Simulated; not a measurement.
**FeH (quartet): the potential curve near its minimum**

Wanted for FeH (quartet): the potential curve near its minimum. Spin multiplicity 4.

Computed with an electronic-structure code (the levels named in each step, unless a step's input says otherwise).

**The experiment to reproduce.**

From Liu, Meijer, Perez-Rios, Phys. Chem. Chem. Phys. 22 (2020) 24191, for the gas of FeH: dipole moment 2.63 D.

The runs below are set against these values where they give the same quantity.

### 1 The structure to begin with

Bond lengths: Fe1–H2 1.783 Å.

Structure file:

```xyz
2

Fe    0.0000    0.0000    0.0000
H     0.0000    0.0000    1.7832
```

### 2 A rough first relaxation, PBE-D4/def2-SVP

This run stands in another session on the same molecule. It ended at:

```xyz
2

Fe    0.0000    0.0000    0.1120
H     0.0000    0.0000    1.6711
```

### 3 Relaxation, PBE0-D4/def2-TZVPP

This run stands in another session on the same molecule. It ended at:

```xyz
2

Fe    0.0000    0.0000    0.1053
H     0.0000    0.0000    1.6779
```

### 4 Bond length 1.3839 Å, PBE0-D4/def2-QZVPP

Input file input.yaml:

```yaml
crystal:
  periodic: [false, false, false]
  atoms:
    - { symbol: Fe, position_ang: [0.0, 0.0, 0.0] }
    - { symbol: H, position_ang: [0.0, 0.0, 1.3839] }
magnetization:
  spin_polarized: true
  initial_magnetization: 3
basis:
  gaussian: { orbitals: def2-QZVPP.json }
hamiltonian:
  xc: pbe0
  dispersion: d4
```

The run is started by

```
$ dft run input.yaml --threads 2 --pin off --max-ram 5120MiB --backend cpu --events-out ev --progress --plain --runs-dir out
```

What it wrote (excerpt; [...] marks lines left out):

```text
Warning: RAYON_NUM_THREADS=2 ignored (pool sized by the plan → 2); use --threads N
[...]
Functional definition: PBE0
[...]
700 factors; their error is unknown
[...]
mean field -34396.20083456 eV, -1264.0370660879 hartree, gradient 4.0e-6 eV, S^2 3.846626; 6 other end points of the search recorded, 0 dependent functions left out
reference -34396.20086455 eV, -1264.0370671898 hartree; 15, 12 occupied and 115, 118 virtual orbitals, 700 factors
Total energy: -34396.21076294 eV, -1264.0374309489 hartree
```

It took 64 s on 2 threads of Intel Xeon at 2.50GHz (Skylake/Cascade Lake), shared host; peak memory 0.32 GiB.

### 5 Bond length 1.4468 Å, PBE0-D4/def2-QZVPP

input.yaml: that of step 4 with these lines changed.

```diff
@@ -4,3 +4,3 @@
     - { symbol: Fe, position_ang: [0.0, 0.0, 0.0] }
-    - { symbol: H, position_ang: [0.0, 0.0, 1.3839] }
+    - { symbol: H, position_ang: [0.0, 0.0, 1.4468] }
 magnetization:
```

The run is started by

```
$ dft run input.yaml --threads 2 --pin off --max-ram 5120MiB --backend cpu --events-out ev --progress --plain --runs-dir out
```

What it wrote (excerpt; [...] marks lines left out):

```text
Warning: RAYON_NUM_THREADS=2 ignored (pool sized by the plan → 2); use --threads N
[...]
[... 1 set-up line as earlier in the session ...]
[...]
700 factors; their error is unknown
[...]
mean field -34396.36111144 eV, -1264.0429561545 hartree, gradient 2.4e-6 eV, S^2 3.870136; 6 other end points of the search recorded, 0 dependent functions left out
reference -34396.36114168 eV, -1264.0429572658 hartree; 15, 12 occupied and 115, 118 virtual orbitals, 700 factors
Total energy: -34396.37098519 eV, -1264.0433190080 hartree
```

It took 48 s on 2 threads of Intel Xeon at 2.50GHz (Skylake/Cascade Lake), shared host; peak memory 0.31 GiB.

### 6 Bond length 1.5019 Å, PBE0-D4/def2-QZVPP

input.yaml: that of step 5 with these lines changed.

```diff
@@ -4,3 +4,3 @@
     - { symbol: Fe, position_ang: [0.0, 0.0, 0.0] }
-    - { symbol: H, position_ang: [0.0, 0.0, 1.4468] }
+    - { symbol: H, position_ang: [0.0, 0.0, 1.5019] }
 magnetization:
```

The run is started by

```
$ dft run input.yaml --threads 2 --pin off --max-ram 5120MiB --backend cpu --events-out ev --progress --plain --runs-dir out
```

What it wrote (excerpt; [...] marks lines left out):

```text
Warning: RAYON_NUM_THREADS=2 ignored (pool sized by the plan → 2); use --threads N
[...]
[... 1 set-up line as earlier in the session ...]
[...]
700 factors; their error is unknown
[...]
mean field -34396.43838490 eV, -1264.0457959018 hartree, gradient 6.6e-6 eV, S^2 3.891706; 6 other end points of the search recorded, 0 dependent functions left out
reference -34396.43841529 eV, -1264.0457970184 hartree; 15, 12 occupied and 115, 118 virtual orbitals, 700 factors
Total energy: -34396.44830048 eV, -1264.0461602926 hartree
```

It took 47 s on 2 threads of Intel Xeon at 2.50GHz (Skylake/Cascade Lake), shared host; peak memory 0.31 GiB.

### 7 Bond length 1.5412 Å, PBE0-D4/def2-QZVPP

input.yaml: that of step 6 with these lines changed.

```diff
@@ -4,3 +4,3 @@
     - { symbol: Fe, position_ang: [0.0, 0.0, 0.0] }
-    - { symbol: H, position_ang: [0.0, 0.0, 1.5019] }
+    - { symbol: H, position_ang: [0.0, 0.0, 1.5412] }
 magnetization:
```

The run is started by

```
$ dft run input.yaml --threads 2 --pin off --max-ram 5120MiB --backend cpu --events-out ev --progress --plain --runs-dir out
```

What it wrote (excerpt; [...] marks lines left out):

```text
Warning: RAYON_NUM_THREADS=2 ignored (pool sized by the plan → 2); use --threads N
[...]
[... 1 set-up line as earlier in the session ...]
[...]
700 factors; their error is unknown
[...]
mean field -34396.46442231 eV, -1264.0467527588 hartree, gradient 6.3e-6 eV, S^2 3.907106; 6 other end points of the search recorded, 0 dependent functions left out
reference -34396.46445276 eV, -1264.0467538778 hartree; 15, 12 occupied and 115, 118 virtual orbitals, 700 factors
Total energy: -34396.47447376 eV, -1264.0471221428 hartree
```

It took 46 s on 2 threads of Intel Xeon at 2.50GHz (Skylake/Cascade Lake), shared host; peak memory 0.32 GiB.

### 8 Bond length 1.5726 Å, PBE0-D4/def2-QZVPP

input.yaml: that of step 7 with these lines changed.

```diff
@@ -4,3 +4,3 @@
     - { symbol: Fe, position_ang: [0.0, 0.0, 0.0] }
-    - { symbol: H, position_ang: [0.0, 0.0, 1.5412] }
+    - { symbol: H, position_ang: [0.0, 0.0, 1.5726] }
 magnetization:
```

The run is started by

```
$ dft run input.yaml --threads 2 --pin off --max-ram 5120MiB --backend cpu --events-out ev --progress --plain --runs-dir out
```

What it wrote (excerpt; [...] marks lines left out):

```text
Warning: RAYON_NUM_THREADS=2 ignored (pool sized by the plan → 2); use --threads N
[...]
[... 1 set-up line as earlier in the session ...]
[...]
700 factors; their error is unknown
[...]
mean field -34396.47059216 eV, -1264.0469794967 hartree, gradient 6.1e-6 eV, S^2 3.919185; 6 other end points of the search recorded, 0 dependent functions left out
reference -34396.47062264 eV, -1264.0469806170 hartree; 15, 12 occupied and 115, 118 virtual orbitals, 700 factors
Total energy: -34396.48087822 eV, -1264.0473575023 hartree
```

It took 45 s on 2 threads of Intel Xeon at 2.50GHz (Skylake/Cascade Lake), shared host; peak memory 0.31 GiB.

### 9 Bond length 1.612 Å, PBE0-D4/def2-QZVPP

input.yaml: that of step 8 with these lines changed.

```diff
@@ -4,3 +4,3 @@
     - { symbol: Fe, position_ang: [0.0, 0.0, 0.0] }
-    - { symbol: H, position_ang: [0.0, 0.0, 1.5726] }
+    - { symbol: H, position_ang: [0.0, 0.0, 1.612] }
 magnetization:
```

The run is started by

```
$ dft run input.yaml --threads 2 --pin off --max-ram 5120MiB --backend cpu --events-out ev --progress --plain --runs-dir out
```

What it wrote (excerpt; [...] marks lines left out):

```text
Warning: RAYON_NUM_THREADS=2 ignored (pool sized by the plan → 2); use --threads N
[...]
[... 1 set-up line as earlier in the session ...]
[...]
700 factors; their error is unknown
[...]
mean field -34396.46254425 eV, -1264.0466837416 hartree, gradient 4.3e-6 eV, S^2 3.933840; 7 other end points of the search recorded, 0 dependent functions left out
reference -34396.46257477 eV, -1264.0466848632 hartree; 15, 12 occupied and 115, 118 virtual orbitals, 700 factors
Total energy: -34396.47342324 eV, -1264.0470835371 hartree
```

It took 45 s on 2 threads of Intel Xeon at 2.50GHz (Skylake/Cascade Lake), shared host; peak memory 0.31 GiB.

### 10 Bond length 1.6591 Å, PBE0-D4/def2-QZVPP

input.yaml: that of step 9 with these lines changed.

```diff
@@ -4,3 +4,3 @@
     - { symbol: Fe, position_ang: [0.0, 0.0, 0.0] }
-    - { symbol: H, position_ang: [0.0, 0.0, 1.612] }
+    - { symbol: H, position_ang: [0.0, 0.0, 1.6591] }
 magnetization:
```

The run is started by

```
$ dft run input.yaml --threads 2 --pin off --max-ram 5120MiB --backend cpu --events-out ev --progress --plain --runs-dir out
```

What it wrote (excerpt; [...] marks lines left out):

```text
Warning: RAYON_NUM_THREADS=2 ignored (pool sized by the plan → 2); use --threads N
[...]
[... 1 set-up line as earlier in the session ...]
[...]
700 factors; their error is unknown
[...]
mean field -34396.43337186 eV, -1264.0456116758 hartree, gradient 5.2e-6 eV, S^2 3.950379; 6 other end points of the search recorded, 0 dependent functions left out
reference -34396.43340241 eV, -1264.0456127987 hartree; 15, 12 occupied and 115, 118 virtual orbitals, 700 factors
Total energy: -34396.44564499 eV, -1264.0460627051 hartree
```

Wall time 35 s (2 threads of Intel Xeon at 2.50GHz (Skylake/Cascade Lake), shared host); peak memory 0.31 GiB.

### 11 Bond length 1.7142 Å, PBE0-D4/def2-QZVPP

input.yaml: that of step 10 with these lines changed.

```diff
@@ -4,3 +4,3 @@
     - { symbol: Fe, position_ang: [0.0, 0.0, 0.0] }
-    - { symbol: H, position_ang: [0.0, 0.0, 1.6591] }
+    - { symbol: H, position_ang: [0.0, 0.0, 1.7142] }
 magnetization:
```

The run is started by

```
$ dft run input.yaml --threads 2 --pin off --max-ram 5120MiB --backend cpu --events-out ev --progress --plain --runs-dir out
```

What it wrote (excerpt; [...] marks lines left out):

```text
Warning: RAYON_NUM_THREADS=2 ignored (pool sized by the plan → 2); use --threads N
[...]
[... 1 set-up line as earlier in the session ...]
[...]
700 factors; their error is unknown
[...]
mean field -34396.37719263 eV, -1264.0435471275 hartree, gradient 8.3e-6 eV, S^2 3.968126; 7 other end points of the search recorded, 0 dependent functions left out
reference -34396.37722324 eV, -1264.0435482520 hartree; 15, 12 occupied and 115, 118 virtual orbitals, 700 factors
Total energy: -34396.39163315 eV, -1264.0440778066 hartree
```

Wall time 36 s (2 threads of Intel Xeon at 2.50GHz (Skylake/Cascade Lake), shared host); peak memory 0.31 GiB.

### 12 Bond length 1.7928 Å, PBE0-D4/def2-QZVPP

input.yaml: that of step 11 with these lines changed.

```diff
@@ -4,3 +4,3 @@
     - { symbol: Fe, position_ang: [0.0, 0.0, 0.0] }
-    - { symbol: H, position_ang: [0.0, 0.0, 1.7142] }
+    - { symbol: H, position_ang: [0.0, 0.0, 1.7928] }
 magnetization:
```

The run is started by

```
$ dft run input.yaml --threads 2 --pin off --max-ram 5120MiB --backend cpu --events-out ev --progress --plain --runs-dir out
```

What it wrote (excerpt; [...] marks lines left out):

```text
Warning: RAYON_NUM_THREADS=2 ignored (pool sized by the plan → 2); use --threads N
[...]
[... 1 set-up line as earlier in the session ...]
[...]
700 factors; their error is unknown
[...]
mean field -34396.26561871 eV, -1264.0394468615 hartree, gradient 6.7e-6 eV, S^2 3.990318; 7 other end points of the search recorded, 0 dependent functions left out
reference -34396.26564940 eV, -1264.0394479893 hartree; 15, 12 occupied and 115, 118 virtual orbitals, 700 factors
Total energy: -34396.28392415 eV, -1264.0401195740 hartree
```

Wall time 36 s (2 threads of Intel Xeon at 2.50GHz (Skylake/Cascade Lake), shared host); peak memory 0.31 GiB.

### 13 Bond length 1.3839 Å, PBE-D4/def2-QZVPP

Input file input.yaml:

```yaml
crystal:
  periodic: [false, false, false]
  atoms:
    - { symbol: Fe, position_ang: [0.0, 0.0, 0.0] }
    - { symbol: H, position_ang: [0.0, 0.0, 1.3839] }
magnetization:
  spin_polarized: true
  initial_magnetization: 3
basis:
  gaussian: { orbitals: def2-QZVPP.json }
hamiltonian:
  xc: pbe
  dispersion: d4
```

The run is started by

```
$ dft run input.yaml --threads 2 --pin off --max-ram 5120MiB --backend cpu --events-out ev --progress --plain --runs-dir out
```

What it wrote (excerpt; [...] marks lines left out):

```text
Warning: RAYON_NUM_THREADS=2 ignored (pool sized by the plan → 2); use --threads N
[...]
Functional definition: PBE
[...]
593 factors; their error is unknown
[...]
mean field -34396.02258185 eV, -1264.0305154213 hartree, gradient 5.2e-6 eV, S^2 3.776683; 10 other end points of the search recorded, 0 dependent functions left out
reference -34396.02261927 eV, -1264.0305167967 hartree; 15, 12 occupied and 115, 118 virtual orbitals, 593 factors
Total energy: -34396.03472423 eV, -1264.0309616459 hartree
```

It took 38 s on 2 threads of Intel Xeon at 2.50GHz (Skylake/Cascade Lake), shared host; peak memory 0.26 GiB.

### 14 Bond length 1.4468 Å, PBE-D4/def2-QZVPP

input.yaml: that of step 13 with these lines changed.

```diff
@@ -4,3 +4,3 @@
     - { symbol: Fe, position_ang: [0.0, 0.0, 0.0] }
-    - { symbol: H, position_ang: [0.0, 0.0, 1.3839] }
+    - { symbol: H, position_ang: [0.0, 0.0, 1.4468] }
 magnetization:
```

The run is started by

```
$ dft run input.yaml --threads 2 --pin off --max-ram 5120MiB --backend cpu --events-out ev --progress --plain --runs-dir out
```

What it wrote (excerpt; [...] marks lines left out):

```text
Warning: RAYON_NUM_THREADS=2 ignored (pool sized by the plan → 2); use --threads N
[...]
[... 1 set-up line as earlier in the session ...]
[...]
593 factors; their error is unknown
[...]
mean field -34396.15231211 eV, -1264.0352829208 hartree, gradient 2.0e-6 eV, S^2 3.785743; 19 other end points of the search recorded, 0 dependent functions left out
reference -34396.15235014 eV, -1264.0352843182 hartree; 15, 12 occupied and 115, 118 virtual orbitals, 593 factors
Total energy: -34396.16438625 eV, -1264.0357266370 hartree
```

Run time: 63 s. Hardware: 2 threads of Intel Xeon at 2.50GHz (Skylake/Cascade Lake), shared host; peak memory 0.26 GiB.

### 15 Bond length 1.5019 Å, PBE-D4/def2-QZVPP

input.yaml: that of step 14 with these lines changed.

```diff
@@ -4,3 +4,3 @@
     - { symbol: Fe, position_ang: [0.0, 0.0, 0.0] }
-    - { symbol: H, position_ang: [0.0, 0.0, 1.4468] }
+    - { symbol: H, position_ang: [0.0, 0.0, 1.5019] }
 magnetization:
```

The run is started by

```
$ dft run input.yaml --threads 2 --pin off --max-ram 5120MiB --backend cpu --events-out ev --progress --plain --runs-dir out
```

What it wrote (excerpt; [...] marks lines left out):

```text
Warning: RAYON_NUM_THREADS=2 ignored (pool sized by the plan → 2); use --threads N
[...]
[... 1 set-up line as earlier in the session ...]
[...]
593 factors; their error is unknown
[...]
mean field -34396.21910876 eV, -1264.0377376524 hartree, gradient 2.3e-6 eV, S^2 3.798609; 18 other end points of the search recorded, 0 dependent functions left out
reference -34396.21914759 eV, -1264.0377390792 hartree; 15, 12 occupied and 115, 118 virtual orbitals, 593 factors
Total energy: -34396.23123278 eV, -1264.0381832018 hartree
```

Run time: 68 s. Hardware: 2 threads of Intel Xeon at 2.50GHz (Skylake/Cascade Lake), shared host; peak memory 0.26 GiB.

### 16 Bond length 1.5412 Å, PBE-D4/def2-QZVPP

input.yaml: that of step 15 with these lines changed.

```diff
@@ -4,3 +4,3 @@
     - { symbol: Fe, position_ang: [0.0, 0.0, 0.0] }
-    - { symbol: H, position_ang: [0.0, 0.0, 1.5019] }
+    - { symbol: H, position_ang: [0.0, 0.0, 1.5412] }
 magnetization:
```

The run is started by

```
$ dft run input.yaml --threads 2 --pin off --max-ram 5120MiB --backend cpu --events-out ev --progress --plain --runs-dir out
```

What it wrote (excerpt; [...] marks lines left out):

```text
Warning: RAYON_NUM_THREADS=2 ignored (pool sized by the plan → 2); use --threads N
[...]
[... 1 set-up line as earlier in the session ...]
[...]
593 factors; their error is unknown
[...]
mean field -34396.24201026 eV, -1264.0385792667 hartree, gradient 1.8e-6 eV, S^2 3.804720; 18 other end points of the search recorded, 0 dependent functions left out
reference -34396.24204929 eV, -1264.0385807012 hartree; 15, 12 occupied and 115, 118 virtual orbitals, 593 factors
Total energy: -34396.25429891 eV, -1264.0390308665 hartree
```

Run time: 51 s. Hardware: 2 threads of Intel Xeon at 2.50GHz (Skylake/Cascade Lake), shared host; peak memory 0.26 GiB.

### 17 Bond length 1.5726 Å, PBE-D4/def2-QZVPP

input.yaml: that of step 16 with these lines changed.

```diff
@@ -4,3 +4,3 @@
     - { symbol: Fe, position_ang: [0.0, 0.0, 0.0] }
-    - { symbol: H, position_ang: [0.0, 0.0, 1.5412] }
+    - { symbol: H, position_ang: [0.0, 0.0, 1.5726] }
 magnetization:
```

The run is started by

```
$ dft run input.yaml --threads 2 --pin off --max-ram 5120MiB --backend cpu --events-out ev --progress --plain --runs-dir out
```

What it wrote (excerpt; [...] marks lines left out):

```text
Warning: RAYON_NUM_THREADS=2 ignored (pool sized by the plan → 2); use --threads N
[...]
[... 1 set-up line as earlier in the session ...]
[...]
593 factors; their error is unknown
[...]
mean field -34396.24575810 eV, -1264.0387169974 hartree, gradient 3.1e-6 eV, S^2 3.809366; 19 other end points of the search recorded, 0 dependent functions left out
reference -34396.24579725 eV, -1264.0387184361 hartree; 15, 12 occupied and 115, 118 virtual orbitals, 593 factors
Total energy: -34396.25833213 eV, -1264.0391790846 hartree
```

Wall time 44 s (2 threads of Intel Xeon at 2.50GHz (Skylake/Cascade Lake), shared host); peak memory 0.26 GiB.

### 18 Bond length 1.612 Å, PBE-D4/def2-QZVPP

input.yaml: that of step 17 with these lines changed.

```diff
@@ -4,3 +4,3 @@
     - { symbol: Fe, position_ang: [0.0, 0.0, 0.0] }
-    - { symbol: H, position_ang: [0.0, 0.0, 1.5726] }
+    - { symbol: H, position_ang: [0.0, 0.0, 1.612] }
 magnetization:
```

The run is started by

```
$ dft run input.yaml --threads 2 --pin off --max-ram 5120MiB --backend cpu --events-out ev --progress --plain --runs-dir out
```

What it wrote (excerpt; [...] marks lines left out):

```text
Warning: RAYON_NUM_THREADS=2 ignored (pool sized by the plan → 2); use --threads N
[...]
[... 1 set-up line as earlier in the session ...]
[...]
593 factors; their error is unknown
[...]
mean field -34396.23480427 eV, -1264.0383144515 hartree, gradient 6.6e-6 eV, S^2 3.815520; 17 other end points of the search recorded, 0 dependent functions left out
reference -34396.23484355 eV, -1264.0383158952 hartree; 15, 12 occupied and 115, 118 virtual orbitals, 593 factors
Total energy: -34396.24810090 eV, -1264.0388030938 hartree
```

Wall time 52 s (2 threads of Intel Xeon at 2.50GHz (Skylake/Cascade Lake), shared host); peak memory 0.26 GiB.

### 19 Bond length 1.6591 Å, PBE-D4/def2-QZVPP

input.yaml: that of step 18 with these lines changed.

```diff
@@ -4,3 +4,3 @@
     - { symbol: Fe, position_ang: [0.0, 0.0, 0.0] }
-    - { symbol: H, position_ang: [0.0, 0.0, 1.612] }
+    - { symbol: H, position_ang: [0.0, 0.0, 1.6591] }
 magnetization:
```

The run is started by

```
$ dft run input.yaml --threads 2 --pin off --max-ram 5120MiB --backend cpu --events-out ev --progress --plain --runs-dir out
```

What it wrote (excerpt; [...] marks lines left out):

```text
Warning: RAYON_NUM_THREADS=2 ignored (pool sized by the plan → 2); use --threads N
[...]
[... 1 set-up line as earlier in the session ...]
[...]
593 factors; their error is unknown
[...]
mean field -34396.20249783 eV, -1264.0371272120 hartree, gradient 4.5e-6 eV, S^2 3.823315; 16 other end points of the search recorded, 0 dependent functions left out
reference -34396.20253724 eV, -1264.0371286602 hartree; 15, 12 occupied and 115, 118 virtual orbitals, 593 factors
Total energy: -34396.21749485 eV, -1264.0376783420 hartree
```

Run time: 45 s. Hardware: 2 threads of Intel Xeon at 2.50GHz (Skylake/Cascade Lake), shared host; peak memory 0.25 GiB.

### 20 Bond length 1.7142 Å, PBE-D4/def2-QZVPP

input.yaml: that of step 19 with these lines changed.

```diff
@@ -4,3 +4,3 @@
     - { symbol: Fe, position_ang: [0.0, 0.0, 0.0] }
-    - { symbol: H, position_ang: [0.0, 0.0, 1.6591] }
+    - { symbol: H, position_ang: [0.0, 0.0, 1.7142] }
 magnetization:
```

The run is started by

```
$ dft run input.yaml --threads 2 --pin off --max-ram 5120MiB --backend cpu --events-out ev --progress --plain --runs-dir out
```

What it wrote (excerpt; [...] marks lines left out):

```text
Warning: RAYON_NUM_THREADS=2 ignored (pool sized by the plan → 2); use --threads N
[...]
[... 1 set-up line as earlier in the session ...]
[...]
593 factors; their error is unknown
[...]
mean field -34396.14330550 eV, -1264.0349519339 hartree, gradient 3.4e-6 eV, S^2 3.832980; 13 other end points of the search recorded, 0 dependent functions left out
reference -34396.14334504 eV, -1264.0349533870 hartree; 15, 12 occupied and 115, 118 virtual orbitals, 593 factors
Total energy: -34396.16094512 eV, -1264.0356001779 hartree
```

Run time: 55 s. Hardware: 2 threads of Intel Xeon at 2.50GHz (Skylake/Cascade Lake), shared host; peak memory 0.25 GiB.

### 21 Bond length 1.7928 Å, PBE-D4/def2-QZVPP

input.yaml: that of step 20 with these lines changed.

```diff
@@ -4,3 +4,3 @@
     - { symbol: Fe, position_ang: [0.0, 0.0, 0.0] }
-    - { symbol: H, position_ang: [0.0, 0.0, 1.7142] }
+    - { symbol: H, position_ang: [0.0, 0.0, 1.7928] }
 magnetization:
```

The run is started by

```
$ dft run input.yaml --threads 2 --pin off --max-ram 5120MiB --backend cpu --events-out ev --progress --plain --runs-dir out
```

What it wrote (excerpt; [...] marks lines left out):

```text
Warning: RAYON_NUM_THREADS=2 ignored (pool sized by the plan → 2); use --threads N
[...]
[... 1 set-up line as earlier in the session ...]
[...]
593 factors; their error is unknown
[...]
mean field -34396.02893159 eV, -1264.0307487701 hartree, gradient 5.0e-6 eV, S^2 3.847633; 16 other end points of the search recorded, 0 dependent functions left out
reference -34396.02897129 eV, -1264.0307502291 hartree; 15, 12 occupied and 115, 118 virtual orbitals, 593 factors
Total energy: -34396.05127962 eV, -1264.0315700453 hartree
```

It took 55 s on 2 threads of Intel Xeon at 2.50GHz (Skylake/Cascade Lake), shared host; peak memory 0.25 GiB.

(Part 1 of 2 ends here.)
